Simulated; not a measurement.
# Zn2In2S5: guest atoms put in, part 4 of 4

Aim: for Zn2In2S5, relax the crystal, test it as a host for Na and test it as a host for Mg.

DFT r2SCAN, scalar-relativistic, plane waves, PAW.

## (5) Variant: xc rpbe, ecutwfc left out

Contents of input.yaml:

```yaml
crystal:
  lattice:
    - [1.9410577042, 1.1206701881, 15.2569743103]
    - [-1.9410577042, 1.1206701881, 15.2569743103]
    - [0.0, -2.2413403761, 15.2569743103]
  atoms:
    - { symbol: Zn, position: [0.6870153599, 0.6870153599, 0.6870153599] }
    - { symbol: Zn, position: [0.5175617439, 0.5175617439, 0.5175617439] }
    - { symbol: In, position: [0.1028788383, 0.1028788383, 0.1028788383] }
    - { symbol: In, position: [0.9243469232, 0.9243469232, 0.9243469232] }
    - { symbol: S, position: [0.6131905283, 0.6131905283, 0.6131905283] }
    - { symbol: S, position: [0.4688184341, 0.4688184341, 0.4688184341] }
    - { symbol: S, position: [0.7414501258, 0.7414501258, 0.7414501258] }
    - { symbol: S, position: [0.00692326, 0.00692326, 0.00692326] }
    - { symbol: S, position: [0.8698147864, 0.8698147864, 0.8698147864] }
kpoints:
  mp_grid: { grid: [12, 12, 12] }
hamiltonian:
  xc: rpbe
scf:
  occupations: { method: gaussian, width: 0.01 }
output:
  forces: true
  eigenvalues: true
  stress: true
```

Launch:

```sh
$ dft run input.yaml --threads 2 --pin off --max-ram 5120MiB --backend cpu --events-out ev --progress --plain --runs-dir out
```

The log of the run, shortened:

```text
Warning: RAYON_NUM_THREADS=2 ignored (pool sized by the plan → 2); use --threads N
[...]
Pseudopotentials: kind: paw
Pseudopotential: Zn, paw, valence charge 12, recommended cutoff 420 eV (normal), Zn.paw
Pseudopotential: In, paw, valence charge 13, recommended cutoff 420 eV (normal), In.paw
Pseudopotential: S, paw, valence charge 6, recommended cutoff 420 eV (normal), S.paw
Functional definition: RPBE
[...]
Crystal: 9 atoms, lattice volume = 199.130 Å³
[...]
  atom   5  S      0.00000000     0.00000000     0.28733718
  atom   6  S      0.00000000    -0.00000000    -0.07399892
  atom   7  S      0.00000000    -0.00000000    -0.09910417
  atom   8  S      0.00000000    -0.00000000    -0.15576908
[...]
--- Stress (GPa, compression-positive) ---
        4.363293       0.000000       0.000000
        0.000000       4.363293      -0.000000
        0.000000      -0.000000       4.209121
  P = ⅓ Tr σ = 4.3119 GPa (43.119 kbar)
--- Band table (eV; the first three rows and the last of 189) ---
[...]
```

Wall time 83 s (2 threads of Arm Neoverse V2, shared host); peak memory 1.4 GiB.

```csv
run,ending,energy change,pressure (GPa),gap (eV),force (eV/Å),cycles,time
step 4,converged,-,0.0,0.28,0.01,-,5.7 min
variant,converged,not comparable,4.3,0.09,0.29,9,83 s
```

A change of functional puts the total energy on another scale; the pressure goes from 0.0 to 4.3 GPa, the gap on the mesh goes from 0.28 to 0.09 eV and the largest force goes from 0.01 to 0.29 eV/Å. The cutoff changed too.

## (6) Next: 1 Na put on empty site 1 in one host cell

The empty site lies 2.57 Å from the nearest host atom; the cell of 1 host cell is widened for the start only if the site is tight.

The cell holds 2 Zn, 2 In, 5 S, 1 Na: a = 15.611 Å, b = 15.611 Å, c = 15.611 Å, α = 14.28°, β = 14.28°, γ = 14.28°.

## (7) A first look at the start

Contents of input.yaml:

```yaml
crystal:
  lattice:
    - [1.9410577042, 1.1206701881, 15.4496068595]
    - [-1.9410577042, 1.1206701881, 15.4496068595]
    - [0.0, -2.2413403761, 15.4496068595]
  atoms:
    - { symbol: Zn, position: [0.6867616434, 0.6867616434, 0.6867616434] }
    - { symbol: Zn, position: [0.5152647024, 0.5152647024, 0.5152647024] }
    - { symbol: In, position: [0.1015960993, 0.1015960993, 0.1015960993] }
    - { symbol: In, position: [0.9211340515, 0.9211340515, 0.9211340515] }
    - { symbol: S, position: [0.6097011447, 0.6097011447, 0.6097011447] }
    - { symbol: S, position: [0.4671291458, 0.4671291458, 0.4671291458] }
    - { symbol: S, position: [0.7405176925, 0.7405176925, 0.7405176925] }
    - { symbol: S, position: [0.0068369377, 0.0068369377, 0.0068369377] }
    - { symbol: S, position: [0.8672818456, 0.8672818456, 0.8672818456] }
    - { symbol: Na, position: [0.3067744021, 0.3067744021, 0.3067744021] }
basis:
  ecutwfc: 500
kpoints:
  mp_grid: { grid: [6, 6, 6] }
hamiltonian:
  xc: r2scan
scf:
  occupations: { method: gaussian, width: 0.1 }
output:
  forces: true
  stress: true
  eigenvalues: true
```

Launch:

```sh
$ dft run input.yaml --threads 2 --pin off --max-ram 5120MiB --backend cpu --events-out ev --progress --plain --runs-dir out
```

The log of the run, shortened:

```text
Warning: RAYON_NUM_THREADS=2 ignored (pool sized by the plan → 2); use --threads N
[...]
[... 4 set-up lines as earlier in the session ...]
[...]
  atom   5  S      0.00000000     0.00000000     0.15489386
  atom   6  S      0.00000000    -0.00000000    -0.53237099
  atom   7  S      0.00000000    -0.00000000    -0.91322696
  atom   8  S      0.00000000     0.00000000     0.21381153
[...]
--- Stress (GPa, compression-positive) ---
        6.191914       0.000000       0.000000
        0.000000       6.191914      -0.000000
        0.000000      -0.000000       5.728340
  P = ⅓ Tr σ = 6.0374 GPa (60.374 kbar)
--- Band table (eV; the first three rows and the last of 32) ---
[...]
```

It took 33 s on 2 threads of Arm Neoverse V2, shared host; peak memory 0.99 GiB.

## (8) Next: 1 Na put on empty site 2 in one host cell

The empty site lies 2.41 Å from the nearest host atom; the cell of 1 host cell is widened for the start only if the site is tight.

The cell holds 2 Zn, 2 In, 5 S, 1 Na: a = 15.937 Å, b = 15.937 Å, c = 15.937 Å, α = 14.46°, β = 14.46°, γ = 14.46°.

## (9) Probe: one point at the start

Contents of input.yaml:

```yaml
crystal:
  lattice:
    - [2.0061016166, 1.1582233084, 15.7682281996]
    - [-2.0061016166, 1.1582233084, 15.7682281996]
    - [0.0, -2.3164466168, 15.7682281996]
  atoms:
    - { symbol: Zn, position: [0.6870153599, 0.6870153599, 0.6870153599] }
    - { symbol: Zn, position: [0.5175617439, 0.5175617439, 0.5175617439] }
    - { symbol: In, position: [0.1028788383, 0.1028788383, 0.1028788383] }
    - { symbol: In, position: [0.9243469232, 0.9243469232, 0.9243469232] }
    - { symbol: S, position: [0.6131905283, 0.6131905283, 0.6131905283] }
    - { symbol: S, position: [0.4688184341, 0.4688184341, 0.4688184341] }
    - { symbol: S, position: [0.7414501258, 0.7414501258, 0.7414501258] }
    - { symbol: S, position: [0.00692326, 0.00692326, 0.00692326] }
    - { symbol: S, position: [0.8698147864, 0.8698147864, 0.8698147864] }
    - { symbol: Na, position: [0.3888888889, 0.3888888889, 0.3888888889] }
basis:
  ecutwfc: 500
kpoints:
  mp_grid: { grid: [6, 6, 6] }
hamiltonian:
  xc: r2scan
scf:
  occupations: { method: gaussian, width: 0.1 }
output:
  forces: true
  stress: true
  eigenvalues: true
```

Launch:

```sh
$ dft run input.yaml --threads 2 --pin off --max-ram 5120MiB --backend cpu --events-out ev --progress --plain --runs-dir out
```

The log of the run, shortened:

```text
Warning: RAYON_NUM_THREADS=2 ignored (pool sized by the plan → 2); use --threads N
[...]
[... 4 set-up lines as earlier in the session ...]
[...]
  atom   5  S      0.00000000    -0.00000000    -0.46696576
  atom   6  S      0.00000000     0.00000000    -0.37288365
  atom   7  S      0.00000000     0.00000000    -0.41259351
  atom   8  S      0.00000000     0.00000000     0.79770003
[...]
--- Stress (GPa, compression-positive) ---
        1.126547       0.000000       0.000000
        0.000000       1.126547       0.000000
        0.000000       0.000000      -0.459744
  P = ⅓ Tr σ = 0.5978 GPa (5.978 kbar)
--- Band table (eV; the first three rows and the last of 32) ---
[...]
```

Wall time 37 s (2 threads of Arm Neoverse V2, shared host); peak memory 1 GiB.

## (10) Next: 1 Mg put on empty site 1 in one host cell

The empty site lies 2.57 Å from the nearest host atom; the cell of 1 host cell is widened for the start only if the site is tight.

The cell holds 2 Zn, 2 In, 5 S, 1 Mg: a = 15.421 Å, b = 15.421 Å, c = 15.421 Å, α = 14.46°, β = 14.46°, γ = 14.46°.

## (11) A first look at the start

input.yaml: that of step 9 with these lines changed.

```diff
@@ -2,5 +2,5 @@
   lattice:
-    - [2.0061016166, 1.1582233084, 15.7682281996]
-    - [-2.0061016166, 1.1582233084, 15.7682281996]
-    - [0.0, -2.3164466168, 15.7682281996]
+    - [1.9410577042, 1.1206701881, 15.2569743103]
+    - [-1.9410577042, 1.1206701881, 15.2569743103]
+    - [0.0, -2.2413403761, 15.2569743103]
   atoms:
@@ -15,3 +15,3 @@
     - { symbol: S, position: [0.8698147864, 0.8698147864, 0.8698147864] }
-    - { symbol: Na, position: [0.3888888889, 0.3888888889, 0.3888888889] }
+    - { symbol: Mg, position: [0.3086419753, 0.3086419753, 0.3086419753] }
 basis:
```

Launch:

```sh
$ dft run input.yaml --threads 2 --pin off --max-ram 5120MiB --backend cpu --events-out ev --progress --plain --runs-dir out
```

The log of the run, shortened:

```text
Warning: RAYON_NUM_THREADS=2 ignored (pool sized by the plan → 2); use --threads N
[...]
[... 4 set-up lines as earlier in the session ...]
[...]
  atom   5  S      0.00000000     0.00000000     1.61717961
  atom   6  S      0.00000000    -0.00000000    -0.70938289
  atom   7  S      0.00000000    -0.00000000    -1.01922823
  atom   8  S      0.00000000    -0.00000000    -0.19706728
[...]
--- Stress (GPa, compression-positive) ---
        7.801585       0.000000       0.000000
        0.000000       7.801585      -0.000000
        0.000000      -0.000000       6.759653
  P = ⅓ Tr σ = 7.4543 GPa (74.543 kbar)
--- Band table (eV; the first three rows and the last of 32) ---
[...]
```

Run time: 35 s. Hardware: 2 threads of Arm Neoverse V2, shared host; peak memory 0.99 GiB.

## (12) Results

The summary covers parts 1 to 4. Changes of volume or cell count from the first structure of part 1.

| quantity | value |
| --- | --- |
| relaxed cell (conventional) | a = 3.882 Å, b = 3.882 Å, c = 45.771 Å, α = 90.00°, β = 90.00°, γ = 120.00° |
| space group (0.01 Å) | R3m (No. 160) |
| volume | 22.13 Å³/atom |
| formation energy (elements from runs with the same settings, not shown) | -0.78 eV/atom |
| 1 Na put on empty site 1 in one host cell | last run: coarse probe, converged |
| 1 Na put on empty site 2 in one host cell | last run: coarse probe, converged |
| 1 Mg put on empty site 1 in one host cell | last run: coarse probe, converged |
| step 5, run with xc rpbe, ecutwfc left out (against step 4) | converged; the pressure goes from 0.0 to 4.3 GPa; the gap on the mesh goes from 0.28 to 0.09 eV |

In words: Relaxation raised the volume by 0.6 %. Cases that were not finished in the time allowed give no energy. No energy is quoted for cases whose relaxation was not finished. An odd count of electrons in a cell without spin polarisation forces a partly filled band, so those cells are metals by count; spin or a larger cell could change that.
